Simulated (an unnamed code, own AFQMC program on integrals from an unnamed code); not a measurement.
# Co+ (triplet): quantum Monte Carlo beside coupled cluster, def2-SVP

How near does AFQMC come to the top of the ladder for Co+ (triplet)?

Method: def2-SVP, frozen cores; program: unnamed code, Gaussian basis, and an in-house AFQMC program on its integrals; all values are calculated.

To be run: Full CI; CCSD(T) on UHF; PBE (unrestricted); r2SCAN (unrestricted); Full CI; PBE0 (unrestricted); B3LYP (unrestricted); CCSDT(Q) on UHF; wB97M-V (unrestricted); B2PLYP (unrestricted); CCSDTQ on UHF; CCSD(T) on UHF; CCSD(T) on UHF; PBE (unrestricted); r2SCAN (unrestricted); PBE0 (unrestricted); B3LYP (unrestricted); wB97M-V (unrestricted); B2PLYP (unrestricted); Phaseless AFQMC, CISD trial on UHF; Phaseless AFQMC, single-determinant trial on UHF; Free-projection AFQMC, CISD trial on UHF; Free-projection AFQMC, CISD trial on UHF; Phaseless AFQMC, CID trial on UHF.

4 further runs of the same task are left out: 4 that didn't finish. Runs told in other sessions of the task aren't counted.

## 1. The atom

A free atom, in its lowest state of this spin that the program finds.

1 atom, charge 1, spin multiplicity 3.

## 2. Full CI

Input file in.yaml:

```yaml
crystal:
  periodic: [false, false, false]
  atoms:
    - {symbol: Co, position_ang: [0.000000, 0.000000, 0.000000]}
basis:
  gaussian: {orbitals: def2-SVP}
total_charge: 1
magnetization: {spin_polarized: false, initial_magnetization: 2}
correlation: {method: fci, electrons: outside_noble_gas}
```

The run is started by

```
dft run in.yaml --threads 1 --pin off --events-out ev --progress --plain --max-ram 24576MiB --backend cuda --devices 0, --max-vram 18GiB
```

Standard output (excerpt; [...] marks lines left out):

```text
Functional definition: HF
  name "HF"
  cite "Fock, Z. Phys. 61, 126 (1930) doi:10.1007/BF01340294"
  parent pbe
[...]
327 factors; integrals over basis functions are off by at most 3.3e-8 eV
[...]
mean field -37576.36632316 eV, -1380.9059922003 hartree, gradient 1.5e-6 eV, S^2 2.000000; 13 other end points of the search recorded, 0 dependent functions left out
[...]
determinant -37576.36632316 eV, -1380.9059922003 hartree, with singles and doubles -37580.98161288 eV, -1381.0756009692 hartree
determinant -37575.95966234 eV, -1380.8910476907 hartree, with singles and doubles -37580.74839228 eV, -1381.0670302700 hartree
[...]
determinant -37573.65528090 eV, -1380.8063632348 hartree, with singles and doubles -37577.73073800 eV, -1380.9561335207 hartree
determinant -37576.36632316 eV, -1380.9059922003 hartree, with singles and doubles -37580.98165488 eV, -1381.0756025124 hartree
determinant -37575.95966234 eV, -1380.8910476907 hartree, with singles and doubles -37580.75611233 eV, -1381.0673139766 hartree
unrestricted determinant -37577.44788133 eV, -1380.9457387300 hartree, S^2 3.0044
9 core orbitals not correlated: weight in the atoms' cores, before any rotation towards them, 1.000 or more for the frozen orbitals, at most 0.000 for the correlated occupied ones
reference -37576.36632316 eV, -1380.9059922003 hartree; 5, 3 occupied and 17, 19 virtual orbitals, 327 factors
state -37581.07645640 eV, -1381.0790864041 hartree
Total energy: -37581.07645640 eV, -1381.0790864041 hartree
```

Wall time 12 s (1 × NVIDIA H100 80GB HBM3 with 1 thread of AMD EPYC 7R13 (Zen 3), shared host); peak host memory 1.5 GiB.

From the report: 6,687,912 determinants, symmetry B2g.

## 3. CCSD(T) on UHF

Input file in.yaml:

```yaml
crystal:
  periodic: [false, false, false]
  atoms:
    - {symbol: Co, position_ang: [0.000000, 0.000000, 0.000000]}
basis:
  gaussian: {orbitals: def2-SVP}
total_charge: 1
magnetization: {spin_polarized: true, initial_magnetization: 2}
correlation: {method: ccsd_t, electrons: outside_noble_gas, hamiltonian_folder: ham}
```

Launched as before.

Standard output (excerpt; [...] marks lines left out):

```text
Functional definition: HF
  name "HF"
  cite "Fock, Z. Phys. 61, 126 (1930) doi:10.1007/BF01340294"
  parent pbe
[...]
237 factors; integrals over basis functions are off by at most 1.3e-4 eV
[...]
mean field -37577.44787990 eV, -1380.9457386773 hartree, gradient 1.8e-6 eV, S^2 3.004437; 22 other end points of the search recorded, 0 dependent functions left out
[...]
9 core orbitals not correlated: weight in the atoms' cores, before any rotation towards them, 1.000 or more for the frozen orbitals, at most 0.000 for the correlated occupied ones
reference -37576.48921384 eV, -1380.9105083493 hartree; 5, 3 occupied and 17, 19 virtual orbitals, 237 factors
second order -4.80717666 eV of doubles, -0.00000000 eV of singles
cycle   1  -4.58628849 eV  change    2.6e-6 eV  update   8.9e-7
perturbative correction -0.09927079 eV, -0.0036481343 hartree
Total energy: -37581.17477312 eV, -1381.0826994769 hartree
```

Run time: 12 s. Hardware: 1 × NVIDIA H100 80GB HBM3 with 1 thread of AMD EPYC 7R13 (Zen 3), shared host; peak host memory 1.5 GiB.

From the report: ⟨S²⟩ of the determinant 2.002 (pure triplet: 2.00); correlation -4.6856 eV; T1 0.006; largest double amplitude 0.04.

This run also writes the integrals to the folder ham.

## 4. PBE (unrestricted)

Edit in.yaml of step 3 so:

```diff
@@ -8,2 +8,3 @@
 magnetization: {spin_polarized: true, initial_magnetization: 2}
-correlation: {method: ccsd_t, electrons: outside_noble_gas, hamiltonian_folder: ham}
+hamiltonian: {xc: {name: PBE}}
+output: {orbitals: {seedname: orbitals}}
```

The run is started by

```
dft run in.yaml --threads 1 --pin off --events-out ev --progress --plain --max-ram 8192MiB --backend cpu
```

Standard output (excerpt; [...] marks lines left out):

```text
Functional definition: PBE
  name "PBE"
  cite "Perdew, Burke & Ernzerhof, Phys. Rev. Lett. 77, 3865 (1996) doi:10.1103/PhysRevLett.77.3865"
  parent pbe
[...]
358 factors; their error is unknown
[...]
mean field -37605.52105545 eV, -1381.9774088501 hartree, gradient 2.7e-6 eV, S^2 2.285031; 26 other end points of the search recorded, 0 dependent functions left out
reference -37605.52109987 eV, -1381.9774104826 hartree; 14, 12 occupied and 17, 19 virtual orbitals, 358 factors
Total energy: -37605.52109987 eV, -1381.9774104826 hartree
```

Run time: 14 s. Hardware: 1 thread of AMD EPYC 7R13 (Zen 3), shared host; peak memory 1.5 GiB.

From the report: ⟨S²⟩ of the determinant 2.285 (pure triplet: 2.00).

## 5. r2SCAN (unrestricted)

Edit in.yaml of step 4 so:

```diff
@@ -8,3 +8,2 @@
 magnetization: {spin_polarized: true, initial_magnetization: 2}
-hamiltonian: {xc: {name: PBE}}
-output: {orbitals: {seedname: orbitals}}
+hamiltonian: {xc: {name: r2SCAN}}
```

The command is unchanged.

Standard output (excerpt; [...] marks lines left out):

```text
Functional definition: r2SCAN
  name "r2SCAN"
  cite "Furness, Kaplan, Ning, Perdew & Sun, J. Phys. Chem. Lett. 11, 8208 (2020) doi:10.1021/acs.jpclett.0c02405"
  cite "Furness, Kaplan, Ning, Perdew & Sun, J. Phys. Chem. Lett. 11, 9248 (2020) doi:10.1021/acs.jpclett.0c03077"
  parent r2scan
[...]
358 factors; their error is unknown
[...]
mean field -37611.90161734 eV, -1382.2118901747 hartree, gradient 1.1e-6 eV, S^2 2.159732; 14 other end points of the search recorded, 0 dependent functions left out
reference -37611.90162755 eV, -1382.2118905497 hartree; 14, 12 occupied and 17, 19 virtual orbitals, 358 factors
Total energy: -37611.90162755 eV, -1382.2118905497 hartree
```

Wall time 21 s (1 thread of AMD EPYC 7R13 (Zen 3), shared host); peak memory 1.5 GiB.

From the report: ⟨S²⟩ of the determinant 2.160 (pure triplet: 2.00).

## 6. Full CI

Input file in.yaml:

```yaml
hamiltonian:
  integrals:
    folder: ../ham
correlation: {method: fci}
```

The run is started by

```
dft run in.yaml --threads 1 --pin off --events-out ev --progress --plain --max-ram 24576MiB --backend cuda --devices 0, --max-vram 18GiB
```

Standard output:

```text
Functional definition: HF
  name "HF"
  cite "Fock, Z. Phys. 61, 126 (1930) doi:10.1007/BF01340294"
  parent pbe
  exchange = exact_x
  correlation = 0
reference -37576.48921384 eV, -1380.9105083493 hartree; 5, 3 occupied and 17, 19 virtual orbitals, 237 factors
state -37581.17004821 eV, -1381.0825258396 hartree
Total energy: -37581.17004821 eV, -1381.0825258396 hartree
```

It took 24 s on 1 × NVIDIA H100 80GB HBM3 with 1 thread of AMD EPYC 7R13 (Zen 3), shared host; peak host memory 1.5 GiB.

From the report: 40,554,360 determinants.

## 7. PBE0 (unrestricted)

Input file in.yaml:

```yaml
crystal:
  periodic: [false, false, false]
  atoms:
    - {symbol: Co, position_ang: [0.000000, 0.000000, 0.000000]}
basis:
  gaussian: {orbitals: def2-SVP}
total_charge: 1
magnetization: {spin_polarized: true, initial_magnetization: 2}
hamiltonian: {xc: {name: PBE0}}
output: {orbitals: {seedname: orbitals}}
```

The run is started by

```
dft run in.yaml --threads 1 --pin off --events-out ev --progress --plain --max-ram 8192MiB --backend cpu
```

Standard output (excerpt; [...] marks lines left out):

```text
Functional definition: PBE0
  name "PBE0"
  cite "Adamo & Barone, J. Chem. Phys. 110, 6158 (1999) doi:10.1063/1.478522"
  cite "Perdew, Burke & Ernzerhof, Phys. Rev. Lett. 77, 3865 (1996) doi:10.1103/PhysRevLett.77.3865"
  parent pbe
[...]
237 factors; integrals over basis functions are off by at most 1.3e-4 eV
[...]
mean field -37606.31100911 eV, -1382.0064391117 hartree, gradient 6.0e-6 eV, S^2 2.000807; 6 other end points of the search recorded, 0 dependent functions left out
reference -37606.31101681 eV, -1382.0064393947 hartree; 14, 12 occupied and 17, 19 virtual orbitals, 237 factors
Total energy: -37606.31101681 eV, -1382.0064393947 hartree
```

It took 1.3 s on 1 thread of AMD EPYC 7R13 (Zen 3), shared host; peak memory 1.5 GiB.

From the report: ⟨S²⟩ of the determinant 2.001 (pure triplet: 2.00).

## 8. B3LYP (unrestricted)

Edit in.yaml of step 7 so:

```diff
@@ -8,3 +8,2 @@
 magnetization: {spin_polarized: true, initial_magnetization: 2}
-hamiltonian: {xc: {name: PBE0}}
-output: {orbitals: {seedname: orbitals}}
+hamiltonian: {xc: {name: B3LYP}}
```

The command is unchanged.

Standard output (excerpt; [...] marks lines left out):

```text
Functional definition: B3LYP
  name "B3LYP"
  cite "Stephens, Devlin, Chabalowski & Frisch, J. Phys. Chem. 98, 11623 (1994) doi:10.1021/j100096a001"
  cite "Becke, Phys. Rev. A 38, 3098 (1988) doi:10.1103/PhysRevA.38.3098"
  cite "Lee, Yang & Parr, Phys. Rev. B 37, 785 (1988) doi:10.1103/PhysRevB.37.785"
  cite "Vosko, Wilk & Nusair, Can. J. Phys. 58, 1200 (1980) doi:10.1139/p80-159"
[...]
237 factors; integrals over basis functions are off by at most 1.3e-4 eV
[...]
mean field -37613.47435543 eV, -1382.2696872335 hartree, gradient 1.6e-6 eV, S^2 2.113215; 9 other end points of the search recorded, 0 dependent functions left out
reference -37613.47450718 eV, -1382.2696928102 hartree; 14, 12 occupied and 17, 19 virtual orbitals, 237 factors
Total energy: -37613.47450718 eV, -1382.2696928102 hartree
```

Wall time 5.5 s (1 thread of AMD EPYC 7R13 (Zen 3), shared host); peak memory 1.5 GiB.

From the report: ⟨S²⟩ of the determinant 2.113 (pure triplet: 2.00).

## 9. CCSDT(Q) on UHF

Edit in.yaml of step 8 so:

```diff
@@ -8,2 +8,2 @@
 magnetization: {spin_polarized: true, initial_magnetization: 2}
-hamiltonian: {xc: {name: B3LYP}}
+correlation: {method: ccsdt_q, electrons: outside_noble_gas}
```

The run is started by

```
dft run in.yaml --threads 1 --pin off --events-out ev --progress --plain --max-ram 24576MiB --backend cuda --devices 0, --max-vram 18GiB
```

Standard output (excerpt; [...] marks lines left out):

```text
Functional definition: HF
  name "HF"
  cite "Fock, Z. Phys. 61, 126 (1930) doi:10.1007/BF01340294"
  parent pbe
[...]
327 factors; integrals over basis functions are off by at most 3.3e-8 eV
[...]
mean field -37577.44788133 eV, -1380.9457387300 hartree, gradient 1.1e-6 eV, S^2 3.004437; 20 other end points of the search recorded, 0 dependent functions left out
[...]
reference -37576.48921483 eV, -1380.9105083858 hartree; 5, 3 occupied and 17, 19 virtual orbitals, 327 factors
second order -4.80718941 eV of doubles, -0.00000000 eV of singles
cycle   1  -4.50033341 eV  change    3.1e-1 eV  update   4.9e-2
[...]
cycle  24  -4.68460559 eV  change   -2.3e-8 eV  update   5.3e-7
perturbative correction 0.00615342 eV, 0.0002261339 hartree
Total energy: -37581.16766701 eV, -1381.0824383321 hartree
```

Wall time 7 s (1 × NVIDIA H100 80GB HBM3 with 1 thread of AMD EPYC 7R13 (Zen 3), shared host); peak host memory 1.5 GiB.

From the report: ⟨S²⟩ of the determinant 2.002 (pure triplet: 2.00); correlation -4.6785 eV; T1 0.004; largest double amplitude 0.04.

## 10. wB97M-V (unrestricted)

Edit in.yaml of step 9 so:

```diff
@@ -8,2 +8,3 @@
 magnetization: {spin_polarized: true, initial_magnetization: 2}
-correlation: {method: ccsdt_q, electrons: outside_noble_gas}
+hamiltonian: {xc: {name: wB97M-V}}
+output: {orbitals: {seedname: orbitals}}
```

The run is started by

```
dft run in.yaml --threads 1 --pin off --events-out ev --progress --plain --max-ram 8192MiB --backend cpu
```

Standard output (excerpt; [...] marks lines left out):

```text
Functional definition: wB97M-V
  name "wB97M-V"
  cite "Mardirossian & Head-Gordon, J. Chem. Phys. 144, 214110 (2016) doi:10.1063/1.4952647"
  cite "Becke, J. Chem. Phys. 107, 8554 (1997) doi:10.1063/1.475007"
  cite "Vydrov & Van Voorhis, J. Chem. Phys. 133, 244103 (2010) doi:10.1063/1.3521275"
  # Of w^i u^j: cxij and so on, Table III.
[...]
  gx(w, u) = 1 - cx + cx01*u + cx10*w
[...]
237 factors; integrals over basis functions are off by at most 1.3e-4 eV
45 factors; integrals over basis functions are off by at most 5.5e-4 eV
[...]
mean field -37610.57918305 eV, -1382.1632916109 hartree, gradient 6.6e-6 eV, S^2 2.115627; 9 other end points of the search recorded, 0 dependent functions left out
reference -37610.57922460 eV, -1382.1632931377 hartree; 14, 12 occupied and 17, 19 virtual orbitals, 237 factors
Total energy: -37610.57922460 eV, -1382.1632931377 hartree
```

It took 21 s on 1 thread of AMD EPYC 7R13 (Zen 3), shared host; peak memory 1.5 GiB.

From the report: ⟨S²⟩ of the determinant 2.116 (pure triplet: 2.00).

## 11. B2PLYP (unrestricted)

Edit in.yaml of step 10 so:

```diff
@@ -8,3 +8,3 @@
 magnetization: {spin_polarized: true, initial_magnetization: 2}
-hamiltonian: {xc: {name: wB97M-V}}
-output: {orbitals: {seedname: orbitals}}
+hamiltonian: {xc: {name: B2PLYP}}
+correlation: {electrons: outside_noble_gas}
```

Same command.

Standard output (excerpt; [...] marks lines left out):

```text
Functional definition: B2PLYP
  name "B2PLYP"
  cite "Grimme, J. Chem. Phys. 124, 034108 (2006) doi:10.1063/1.2148954"
  cite "Becke, Phys. Rev. A 38, 3098 (1988) doi:10.1103/PhysRevA.38.3098"
  cite "Lee, Yang & Parr, Phys. Rev. B 37, 785 (1988) doi:10.1103/PhysRevB.37.785"
[...]
237 factors; integrals over basis functions are off by at most 1.3e-4 eV
[...]
mean field -37602.77175174 eV, -1381.8763738022 hartree, gradient 5.7e-6 eV, S^2 2.001373; 6 other end points of the search recorded, 0 dependent functions left out
9 core orbitals not correlated: weight in the atoms' cores, before any rotation towards them, 1.000 or more for the frozen orbitals, at most 0.000 for the correlated occupied ones
reference -37602.77179889 eV, -1381.8763755351 hartree; 5, 3 occupied and 17, 19 virtual orbitals, 237 factors
second order -5.65149703 eV of doubles, -0.00000000 eV of singles
Total energy: -37604.29770309 eV, -1381.9324514801 hartree
```

It took 1.7 s on 1 thread of AMD EPYC 7R13 (Zen 3), shared host; peak memory 1.5 GiB.

From the report: ⟨S²⟩ of the determinant 2.001 (pure triplet: 2.00).

## 12. CCSDTQ on UHF

Edit in.yaml of step 11 so:

```diff
@@ -8,3 +8,2 @@
 magnetization: {spin_polarized: true, initial_magnetization: 2}
-hamiltonian: {xc: {name: B2PLYP}}
-correlation: {electrons: outside_noble_gas}
+correlation: {method: ccsdtq, electrons: outside_noble_gas}
```

The run is started by

```
dft run in.yaml --threads 1 --pin off --events-out ev --progress --plain --max-ram 24576MiB --backend cuda --devices 0, --max-vram 18GiB
```

Standard output (excerpt; [...] marks lines left out):

```text
Functional definition: HF
  name "HF"
  cite "Fock, Z. Phys. 61, 126 (1930) doi:10.1007/BF01340294"
  parent pbe
[...]
327 factors; integrals over basis functions are off by at most 3.3e-8 eV
[...]
mean field -37577.44788133 eV, -1380.9457387300 hartree, gradient 1.1e-6 eV, S^2 3.004437; 20 other end points of the search recorded, 0 dependent functions left out
[...]
9 core orbitals not correlated: weight in the atoms' cores, before any rotation towards them, 1.000 or more for the frozen orbitals, at most 0.000 for the correlated occupied ones
reference -37576.48921483 eV, -1380.9105083858 hartree; 5, 3 occupied and 17, 19 virtual orbitals, 327 factors
second order -4.80718941 eV of doubles, -0.00000000 eV of singles
cycle   1  -4.50033341 eV  change    3.1e-1 eV  update   4.9e-2
[...]
cycle  47  -4.68083149 eV  change    4.0e-8 eV  update   7.1e-7
Total energy: -37581.17004632 eV, -1381.0825257703 hartree
```

Wall time 27 s (1 × NVIDIA H100 80GB HBM3 with 1 thread of AMD EPYC 7R13 (Zen 3), shared host); peak host memory 1.5 GiB.

From the report: ⟨S²⟩ of the determinant 2.002 (pure triplet: 2.00); correlation -4.6808 eV; T1 0.004; largest double amplitude 0.04.

## 13. CCSD(T) on UHF

Input file in.yaml:

```yaml
crystal:
  periodic: [false, false, false]
  atoms:
    - {symbol: Co, position_ang: [0.000000, 0.000000, 0.000000]}
basis:
  gaussian: {orbitals: def2-TZVPP}
total_charge: 1
magnetization: {spin_polarized: true, initial_magnetization: 2}
correlation: {method: ccsd_t, electrons: outside_noble_gas}
```

Launched as before.

Standard output (excerpt; [...] marks lines left out):

```text
Functional definition: HF
  name "HF"
  cite "Fock, Z. Phys. 61, 126 (1930) doi:10.1007/BF01340294"
  parent pbe
[...]
451 factors; integrals over basis functions are off by at most 1.9e-4 eV
[...]
mean field -37582.45335387 eV, -1381.1296864530 hartree, gradient 2.3e-6 eV, S^2 3.007463; 21 other end points of the search recorded, 0 dependent functions left out
[...]
9 core orbitals not correlated: weight in the atoms' cores, before any rotation towards them, 0.999 or more for the frozen orbitals, at most 0.000 for the correlated occupied ones
reference -37581.89629967 eV, -1381.1092150885 hartree; 5, 3 occupied and 50, 52 virtual orbitals, 451 factors
second order -7.49181716 eV of doubles, -0.00000000 eV of singles
cycle   1  -6.97125470 eV  change    2.6e-6 eV  update   7.8e-6
perturbative correction -0.22214669 eV, -0.0081637403 hartree
Total energy: -37589.08970105 eV, -1381.3735677137 hartree
```

Run time: 10 s. Hardware: 1 × NVIDIA H100 80GB HBM3 with 1 thread of AMD EPYC 7R13 (Zen 3), shared host; peak host memory 1.5 GiB.

From the report: ⟨S²⟩ of the determinant 2.005 (pure triplet: 2.00); correlation -7.1934 eV; T1 0.013; largest double amplitude 0.02.

## 14. CCSD(T) on UHF

Edit in.yaml of step 13 so:

```diff
@@ -5,3 +5,3 @@
 basis:
-  gaussian: {orbitals: def2-TZVPP}
+  gaussian: {orbitals: "def2-QZVPP.json"}
 total_charge: 1
```

The command is unchanged.

Standard output (excerpt; [...] marks lines left out):

```text
Functional definition: HF
  name "HF"
  cite "Fock, Z. Phys. 61, 126 (1930) doi:10.1007/BF01340294"
  parent pbe
[...]
705 factors; integrals over basis functions are off by at most 1.7e-4 eV
[...]
mean field -37583.24533696 eV, -1381.1587912945 hartree, gradient 1.6e-6 eV, S^2 3.007506; 17 other end points of the search recorded, 0 dependent functions left out
[...]
9 core orbitals not correlated: weight in the atoms' cores, before any rotation towards them, 0.999 or more for the frozen orbitals, at most 0.000 for the correlated occupied ones
reference -37582.67364816 eV, -1381.1377821186 hartree; 5, 3 occupied and 86, 88 virtual orbitals, 705 factors
second order -7.91666132 eV of doubles, -0.00000000 eV of singles
cycle   1  -7.33877453 eV  change    1.9e-6 eV  update   5.8e-6
perturbative correction -0.27232442 eV, -0.0100077379 hartree
Total energy: -37590.28474711 eV, -1381.4174848462 hartree
```

Wall time 11 s (1 × NVIDIA H100 80GB HBM3 with 1 thread of AMD EPYC 7R13 (Zen 3), shared host); peak host memory 1.5 GiB.

From the report: ⟨S²⟩ of the determinant 2.005 (pure triplet: 2.00); correlation -7.6111 eV; T1 0.013; largest double amplitude 0.02.

## 15. PBE (unrestricted)

Input file in.yaml:

```yaml
crystal:
  periodic: [false, false, false]
  atoms:
    - {symbol: Co, position_ang: [0.000000, 0.000000, 0.000000]}
basis:
  gaussian: {orbitals: def2-TZVP}
total_charge: 1
magnetization: {spin_polarized: true, initial_magnetization: 2}
hamiltonian: {xc: {name: PBE}}
output: {orbitals: {seedname: orbitals}}
```

The run is started by

```
dft run in.yaml --threads 1 --pin off --events-out ev --progress --plain --max-ram 8192MiB --backend cpu
```

Standard output (excerpt; [...] marks lines left out):

```text
Functional definition: PBE
  name "PBE"
  cite "Perdew, Burke & Ernzerhof, Phys. Rev. Lett. 77, 3865 (1996) doi:10.1103/PhysRevLett.77.3865"
  parent pbe
[...]
439 factors; their error is unknown
[...]
mean field -37611.42753695 eV, -1382.1944680417 hartree, gradient 2.1e-5 eV, S^2 2.001744; 13 other end points of the search recorded, 0 dependent functions left out
reference -37611.42756294 eV, -1382.1944689968 hartree; 14, 12 occupied and 31, 33 virtual orbitals, 439 factors
Total energy: -37611.42756294 eV, -1382.1944689968 hartree
```

Wall time 5.5 s (1 thread of AMD EPYC 7R13 (Zen 3), shared host); peak memory 1.5 GiB.

From the report: ⟨S²⟩ of the determinant 2.002 (pure triplet: 2.00).

## 16. r2SCAN (unrestricted)

Edit in.yaml of step 15 so:

```diff
@@ -8,3 +8,2 @@
 magnetization: {spin_polarized: true, initial_magnetization: 2}
-hamiltonian: {xc: {name: PBE}}
-output: {orbitals: {seedname: orbitals}}
+hamiltonian: {xc: {name: r2SCAN}}
```

Launched as before.

Standard output (excerpt; [...] marks lines left out):

```text
Functional definition: r2SCAN
  name "r2SCAN"
  cite "Furness, Kaplan, Ning, Perdew & Sun, J. Phys. Chem. Lett. 11, 8208 (2020) doi:10.1021/acs.jpclett.0c02405"
  cite "Furness, Kaplan, Ning, Perdew & Sun, J. Phys. Chem. Lett. 11, 9248 (2020) doi:10.1021/acs.jpclett.0c03077"
  parent r2scan
[...]
439 factors; their error is unknown
[...]
mean field -37617.53292143 eV, -1382.4188367829 hartree, gradient 6.2e-6 eV, S^2 2.001665; 24 other end points of the search recorded, 0 dependent functions left out
reference -37617.53293131 eV, -1382.4188371460 hartree; 14, 12 occupied and 31, 33 virtual orbitals, 439 factors
Total energy: -37617.53293131 eV, -1382.4188371460 hartree
```

Run time: 14 s. Hardware: 1 thread of AMD EPYC 7R13 (Zen 3), shared host; peak memory 1.5 GiB.

From the report: ⟨S²⟩ of the determinant 2.002 (pure triplet: 2.00).

(Continued in part 2 of 2.)
